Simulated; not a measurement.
# CH₅F₂MoNO₂: one molecule under many settings

How do the results and run time of CH₅F₂MoNO₂ respond when the settings are drawn wide?

Program: an electronic-structure code, Gaussian basis. Level of theory: the settings change from run to run. These are calculated values, not measurements.

### 1 The relaxed structure

An earlier PBE0-D4 in a triple-zeta def2 set relaxation fixed the geometry. Mo takes a core potential in def2 sets; no spin-orbit term is included.

12 atoms, charge 0, spin multiplicity 1.

Atoms are counted from 1 here; the program's logs count them from 0.

Bond lengths: C1–N2 1.414 Å, C1–H8 1.094 Å, C1–H9 1.094 Å, C1–H10 1.095 Å, N2–Mo3 1.687 Å, Mo3–O4 1.868 Å, Mo3–O5 1.895 Å, Mo3–F6 1.906 Å, Mo3–F7 1.860 Å, O4–H11 0.960 Å, O5–H12 0.962 Å. Angles: N2–C1–H8 110.2°, N2–C1–H9 110.3°, N2–C1–H10 109.5°, H8–C1–H9 109.0°, H8–C1–H10 108.9°, H9–C1–H10 108.9°, C1–N2–Mo3 167.6°, N2–Mo3–O4 109.0°, N2–Mo3–O5 112.8°, N2–Mo3–F6 96.4°, N2–Mo3–F7 101.9°, O4–Mo3–O5 137.7°, O4–Mo3–F6 87.6°, O4–Mo3–F7 92.7°, O5–Mo3–F6 81.5°, O5–Mo3–F7 85.1°, F6–Mo3–F7 160.4°, Mo3–O4–H11 124.8° and more.

As a file:

```mol
CH5F2MoNO2
  3D, bonds by distance, orders not assigned

 12 11  0  0  0  0  0  0  0  0999 V2000
    0.4308   -0.8062    1.8574 C   0  0
    0.1975   -0.4536    0.5082 N   0  0
   -0.0160    0.3047   -0.9841 Mo  0  0
   -1.0265   -0.8092   -2.0917 O   0  0
    0.6347    2.0841   -1.0025 O   0  0
   -1.6383    1.2012   -0.5383 F   0  0
    1.5705   -0.1157   -1.8599 F   0  0
    0.4774   -1.8939    1.9608 H   0  0
    1.3732   -0.3739    2.2059 H   0  0
   -0.3850   -0.4257    2.4807 H   0  0
   -1.5687   -1.5398   -1.7854 H   0  0
    0.0273    2.7728   -0.7170 H   0  0
  1  2  8  0
  2  3  8  0
  3  4  8  0
  3  5  8  0
  3  6  8  0
  3  7  8  0
  1  8  8  0
  1  9  8  0
  1 10  8  0
  4 11  8  0
  5 12  8  0
M  END
```

### 2 wB97M-V/x2c-TZVPPall

Options: high accuracy.

Contents of in.yaml:

```yaml
crystal:
  periodic: [false, false, false]
  atoms:
    - {symbol: C, position_ang: [0.430795, -0.806160, 1.857404]}
    - {symbol: N, position_ang: [0.197532, -0.453620, 0.508156]}
    - {symbol: Mo, position_ang: [-0.015954, 0.304672, -0.984133]}
    - {symbol: O, position_ang: [-1.026492, -0.809197, -2.091730]}
    - {symbol: O, position_ang: [0.634650, 2.084113, -1.002463]}
    - {symbol: F, position_ang: [-1.638326, 1.201219, -0.538330]}
    - {symbol: F, position_ang: [1.570546, -0.115726, -1.859914]}
    - {symbol: H, position_ang: [0.477440, -1.893930, 1.960811]}
    - {symbol: H, position_ang: [1.373222, -0.373873, 2.205924]}
    - {symbol: H, position_ang: [-0.385029, -0.425736, 2.480743]}
    - {symbol: H, position_ang: [-1.568721, -1.539847, -1.785379]}
    - {symbol: H, position_ang: [0.027335, 2.772785, -0.716988]}
basis:
  gaussian: {orbitals: x2c-TZVPPall}
hamiltonian: {xc: {name: wB97M-V}}
accuracy: high
output: {forces: true}
```

On the command line:

```bash
$ dft run in.yaml --threads 4 --pin off --events-out ev --progress --plain --max-ram 11315MiB
```

What it wrote (excerpt; [...] marks lines left out):

```text
Functional definition: wB97M-V
  name "wB97M-V"
  cite "Mardirossian & Head-Gordon, J. Chem. Phys. 144, 214110 (2016) doi:10.1063/1.4952647"
  cite "Becke, J. Chem. Phys. 107, 8554 (1997) doi:10.1063/1.475007"
  cite "Vydrov & Van Voorhis, J. Chem. Phys. 133, 244103 (2010) doi:10.1063/1.3521275"
  # Of w^i u^j: cxij and so on, Table III.
[...]
  gx(w, u) = 1 - cx + cx01*u + cx10*w
  gss(w, u) = css00 + css04*u^4 + css10*w + css20*w^2 + css43*w^4*u^3
  gos(w, u) = cos00 + cos10*w + (cos20 + cos21*u)*w^2 + (cos60 + cos61*u)*w^6
[...]
      + integral(e_c_pw_mod_opposite_spin*gos(b97_w_opposite, b97_u_opposite)) + vv10(b, c)
5894 factors; integrals over basis functions are off by at most 1.2e-7 eV
599 factors; integrals over basis functions are off by at most 2.6e-9 eV
[...]
mean field -122308.06471230 eV, -4494.7384747933 hartree, gradient 9.4e-8 eV, S^2 0.000000; 0 other end points of the search recorded, 0 dependent functions left out
[...]
reference -122308.06472141 eV, -4494.7384751279 hartree; 47, 47 occupied and 288, 288 virtual orbitals, 5894 factors
Total energy: -122308.06472141 eV, -4494.7384751279 hartree
Relativity: scalar
Atom 0 at     0.430795    -0.806160     1.857404 Å, force     0.089901    -0.136988     0.539025 eV/Å
Atom 1 at     0.197532    -0.453620     0.508156 Å, force    -0.113627     0.345746    -0.876565 eV/Å
Atom 2 at    -0.015954     0.304672    -0.984133 Å, force     0.014687    -0.340718     0.621977 eV/Å
Atom 3 at    -1.026492    -0.809197    -2.091730 Å, force    -0.037212    -0.050538    -0.034503 eV/Å
Atom 4 at     0.634650     2.084113    -1.002463 Å, force     0.030083     0.104644    -0.022344 eV/Å
Atom 5 at    -1.638326     1.201219    -0.538330 Å, force    -0.068440     0.044981     0.000718 eV/Å
Atom 6 at     1.570546    -0.115726    -1.859914 Å, force     0.062111     0.005410    -0.055988 eV/Å
Atom 7 at     0.477440    -1.893930     1.960811 Å, force    -0.007366     0.125884    -0.019103 eV/Å
Atom 8 at     1.373222    -0.373873     2.205924 Å, force    -0.106924    -0.045017    -0.047722 eV/Å
Atom 9 at    -0.385029    -0.425736     2.480743 Å, force     0.088179    -0.039772    -0.078739 eV/Å
Atom 10 at    -1.568721    -1.539847    -1.785379 Å, force     0.026299     0.035293    -0.020728 eV/Å
Atom 11 at     0.027335     2.772785    -0.716988 Å, force     0.022310    -0.048924    -0.006029 eV/Å
Dipole moment:    -0.205441    -0.436775     0.779111 e Å
```

Run time: 3.3 min. Hardware: 4 threads of Arm Neoverse V1, shared host; peak memory 4.8 GiB.

Largest force 0.949 eV/Å, dipole 4.40 D.

### 3 wB97X/def2-SVPD

Set apart from the defaults: multiplicity 3, a grid of angular degree 23, the search for lower states set to off.

Changes to in.yaml since step 2:

```diff
@@ -16,5 +16,6 @@
 basis:
-  gaussian: {orbitals: x2c-TZVPPall}
-hamiltonian: {xc: {name: wB97M-V}}
-accuracy: high
+  gaussian: {orbitals: def2-SVPD, final_grid: {core_spheres: 8, valence_spheres: 7, degree: 23}}
+magnetization: {spin_polarized: true, initial_magnetization: 2}
+hamiltonian: {xc: {name: wB97X}}
+scf: {lower_state_search: off}
 output: {forces: true}
```

The command is unchanged.

What it wrote (excerpt; [...] marks lines left out):

```text
Functional definition: wB97X
  name "wB97X"
  cite "Chai & Head-Gordon, J. Chem. Phys. 128, 084106 (2008) doi:10.1063/1.2834918"
  cite "Becke, J. Chem. Phys. 107, 8554 (1997) doi:10.1063/1.475007"
[...]
  # The coefficients of nought are those of the uniform gas.
[...]
      + exact_x_lr(omega)
[...]
      + integral(e_c_pw_opposite_spin*poly(b97_u_opposite, 1, cos1, cos2, cos3, cos4))
[...]
1725 factors; their error is unknown
630 factors; integrals over basis functions are off by at most 1.5e-5 eV
[...]
mean field -13981.42019728 eV, -513.8077153029 hartree, gradient 9.0e-6 eV, S^2 2.007802; 0 other end points of the search recorded, 0 dependent functions left out
[...]
reference -13981.42015095 eV, -513.8077136005 hartree; 34, 32 occupied and 172, 174 virtual orbitals, 1725 factors
Total energy: -13981.42015095 eV, -513.8077136005 hartree
[...]
Atom 4 at     0.634650     2.084113    -1.002463 Å, force     0.470325     0.424060    -0.285157 eV/Å
Atom 5 at    -1.638326     1.201219    -0.538330 Å, force    -0.594691    -0.125206     0.238099 eV/Å
Atom 6 at     1.570546    -0.115726    -1.859914 Å, force     0.729114    -0.549544    -0.358072 eV/Å
Atom 7 at     0.477440    -1.893930     1.960811 Å, force    -0.039640    -0.196497     0.079510 eV/Å
Atom 8 at     1.373222    -0.373873     2.205924 Å, force     0.165716     0.366168     0.069353 eV/Å
Atom 9 at    -0.385029    -0.425736     2.480743 Å, force    -0.202792     0.310309     0.111429 eV/Å
Atom 10 at    -1.568721    -1.539847    -1.785379 Å, force    -0.255729     0.242947    -0.087323 eV/Å
Atom 11 at     0.027335     2.772785    -0.716988 Å, force    -0.138672    -0.007508     0.006143 eV/Å
Dipole moment:    -0.126763    -0.558086     1.265176 e Å
Checks for a lower state left out: stability, starts, cluster_reference, orbital_swaps, neighbouring_geometries, increment
```

Run time: 29 s. Hardware: 4 threads of Arm Neoverse V1, shared host; peak memory 1.4 GiB.

Largest force 7.700 eV/Å, dipole 6.67 D, ⟨S²⟩ 2.008.

### 4 CAM-B3LYP/def2-TZVP

Options: coordinates scaled by 1.25.

Contents of in.yaml:

```yaml
crystal:
  periodic: [false, false, false]
  atoms:
    - {symbol: C, position_ang: [0.538493, -1.007700, 2.321755]}
    - {symbol: N, position_ang: [0.246915, -0.567025, 0.635195]}
    - {symbol: Mo, position_ang: [-0.019942, 0.380840, -1.230167]}
    - {symbol: O, position_ang: [-1.283115, -1.011496, -2.614662]}
    - {symbol: O, position_ang: [0.793313, 2.605141, -1.253078]}
    - {symbol: F, position_ang: [-2.047908, 1.501524, -0.672912]}
    - {symbol: F, position_ang: [1.963183, -0.144657, -2.324893]}
    - {symbol: H, position_ang: [0.596800, -2.367412, 2.451013]}
    - {symbol: H, position_ang: [1.716527, -0.467341, 2.757405]}
    - {symbol: H, position_ang: [-0.481286, -0.532170, 3.100929]}
    - {symbol: H, position_ang: [-1.960901, -1.924809, -2.231724]}
    - {symbol: H, position_ang: [0.034169, 3.465981, -0.896235]}
basis:
  gaussian: {orbitals: def2-TZVP}
hamiltonian: {xc: {name: CAM-B3LYP}}
output: {forces: true}
```

The command is unchanged.

What it wrote (excerpt; [...] marks lines left out):

```text
Functional definition: CAM-B3LYP
  name "CAM-B3LYP"
  cite "Yanai, Tew & Handy, Chem. Phys. Lett. 393, 51 (2004) doi:10.1016/j.cplett.2004.06.011"
  cite "Iikura, Tsuneda, Yanai & Hirao, J. Chem. Phys. 115, 3540 (2001) doi:10.1063/1.1383587"
  cite "Becke, Phys. Rev. A 38, 3098 (1988) doi:10.1103/PhysRevA.38.3098"
  cite "Lee, Yang & Parr, Phys. Rev. B 37, 785 (1988) doi:10.1103/PhysRevB.37.785"
  cite "Vosko, Wilk & Nusair, Can. J. Phys. 58, 1200 (1980) doi:10.1139/p80-159"
[...]
  # Exact exchange under (alpha + beta erf(omega r))/r, Becke's under what is left of 1/r.
[...]
1540 factors; their error is unknown
386 factors; integrals over basis functions are off by at most 2.3e-5 eV
[...]
mean field -13981.82546990 eV, -513.8226087971 hartree, gradient 3.8e-5 eV, S^2 0.000000; 0 other end points of the search recorded, 0 dependent functions left out
[...]
Atom 2 at    -0.019942     0.380840    -1.230167 Å, force     0.306659    -1.748058     4.294167 eV/Å
Atom 3 at    -1.283115    -1.011496    -2.614662 Å, force    -0.499659    -1.234040     4.233228 eV/Å
Atom 4 at     0.793313     2.605141    -1.253078 Å, force    -4.769383    -0.317760     1.565450 eV/Å
Atom 5 at    -2.047908     1.501524    -0.672912 Å, force     3.638333    -1.920584    -0.934665 eV/Å
Atom 6 at     1.963183    -0.144657    -2.324893 Å, force    -4.018008     1.078491     2.263074 eV/Å
Atom 7 at     0.596800    -2.367412     2.451013 Å, force    -0.272830     4.686924    -0.890891 eV/Å
Atom 8 at     1.716527    -0.467341     2.757405 Å, force    -4.031206    -1.707937    -1.859799 eV/Å
Atom 9 at    -0.481286    -0.532170     3.100929 Å, force     3.347776    -1.477451    -3.030222 eV/Å
Atom 10 at    -1.960901    -1.924809    -2.231724 Å, force     3.398055     4.501227    -1.359822 eV/Å
Atom 11 at     0.034169     3.465981    -0.896235 Å, force     3.205394    -4.472921    -1.629934 eV/Å
Dipole moment:    -0.152971    -0.724778     1.491149 e Å
```

It took 8.5 s on 4 threads of Arm Neoverse V1, shared host; peak memory 0.85 GiB.

Largest force 5.801 eV/Å, dipole 8.00 D.

### 5 B2GP-PLYP/def2-TZVPD

Set apart from the defaults: a grid of angular degree 23.

Contents of in.yaml:

```yaml
crystal:
  periodic: [false, false, false]
  atoms:
    - {symbol: C, position_ang: [0.430795, -0.806160, 1.857404]}
    - {symbol: N, position_ang: [0.197532, -0.453620, 0.508156]}
    - {symbol: Mo, position_ang: [-0.015954, 0.304672, -0.984133]}
    - {symbol: O, position_ang: [-1.026492, -0.809197, -2.091730]}
    - {symbol: O, position_ang: [0.634650, 2.084113, -1.002463]}
    - {symbol: F, position_ang: [-1.638326, 1.201219, -0.538330]}
    - {symbol: F, position_ang: [1.570546, -0.115726, -1.859914]}
    - {symbol: H, position_ang: [0.477440, -1.893930, 1.960811]}
    - {symbol: H, position_ang: [1.373222, -0.373873, 2.205924]}
    - {symbol: H, position_ang: [-0.385029, -0.425736, 2.480743]}
    - {symbol: H, position_ang: [-1.568721, -1.539847, -1.785379]}
    - {symbol: H, position_ang: [0.027335, 2.772785, -0.716988]}
basis:
  gaussian: {orbitals: def2-TZVPD, final_grid: {core_spheres: 8, valence_spheres: 7, degree: 23}}
hamiltonian: {xc: {name: B2GP-PLYP}}
output: {forces: true}
```

The command is unchanged.

What it wrote (excerpt; [...] marks lines left out):

```text
Functional definition: B2GP-PLYP
  name "B2GP-PLYP"
  cite "Karton, Tarnopolsky, Lamère, Schatz & Martin, J. Phys. Chem. A 112, 12868 (2008) doi:10.1021/jp801805p"
  cite "Becke, Phys. Rev. A 38, 3098 (1988) doi:10.1103/PhysRevA.38.3098"
  cite "Lee, Yang & Parr, Phys. Rev. B 37, 785 (1988) doi:10.1103/PhysRevB.37.785"
[...]
2225 factors; integrals over basis functions are off by at most 9.4e-4 eV
[...]
mean field -13967.45548770 eV, -513.2945216916 hartree, gradient 5.7e-6 eV, S^2 0.000000; 0 other end points of the search recorded, 0 dependent functions left out
6 core orbitals not correlated: weight in the atoms' cores, before any rotation towards them, 1.000 or more for the frozen orbitals, at most 0.000 for the correlated occupied ones
reference -13967.45564795 eV, -513.2945275808 hartree; 27, 27 occupied and 286, 286 virtual orbitals, 2225 factors
[...]
Atom 2 at    -0.015954     0.304672    -0.984133 Å, force    -0.140367     0.567811    -1.255544 eV/Å
Atom 3 at    -1.026492    -0.809197    -2.091730 Å, force    -0.195902    -0.251666    -0.198686 eV/Å
Atom 4 at     0.634650     2.084113    -1.002463 Å, force     0.253855     0.343730     0.017990 eV/Å
Atom 5 at    -1.638326     1.201219    -0.538330 Å, force    -0.308056     0.133326     0.157158 eV/Å
Atom 6 at     1.570546    -0.115726    -1.859914 Å, force     0.366701    -0.119821    -0.128950 eV/Å
Atom 7 at     0.477440    -1.893930     1.960811 Å, force    -0.003756     0.129093    -0.034773 eV/Å
Atom 8 at     1.373222    -0.373873     2.205924 Å, force    -0.107932    -0.043500    -0.074890 eV/Å
Atom 9 at    -0.385029    -0.425736     2.480743 Å, force     0.090285    -0.039212    -0.093613 eV/Å
Atom 10 at    -1.568721    -1.539847    -1.785379 Å, force    -0.084599    -0.110953    -0.005468 eV/Å
Atom 11 at     0.027335     2.772785    -0.716988 Å, force    -0.066791     0.098096     0.042013 eV/Å
Dipole moment:    -0.189662    -0.479159     0.831730 e Å
```

Wall time 42 s (4 threads of Arm Neoverse V1, shared host); peak memory 1.5 GiB.

Largest force 1.385 eV/Å, dipole 4.70 D.

(Continued in part 2 of 2.)
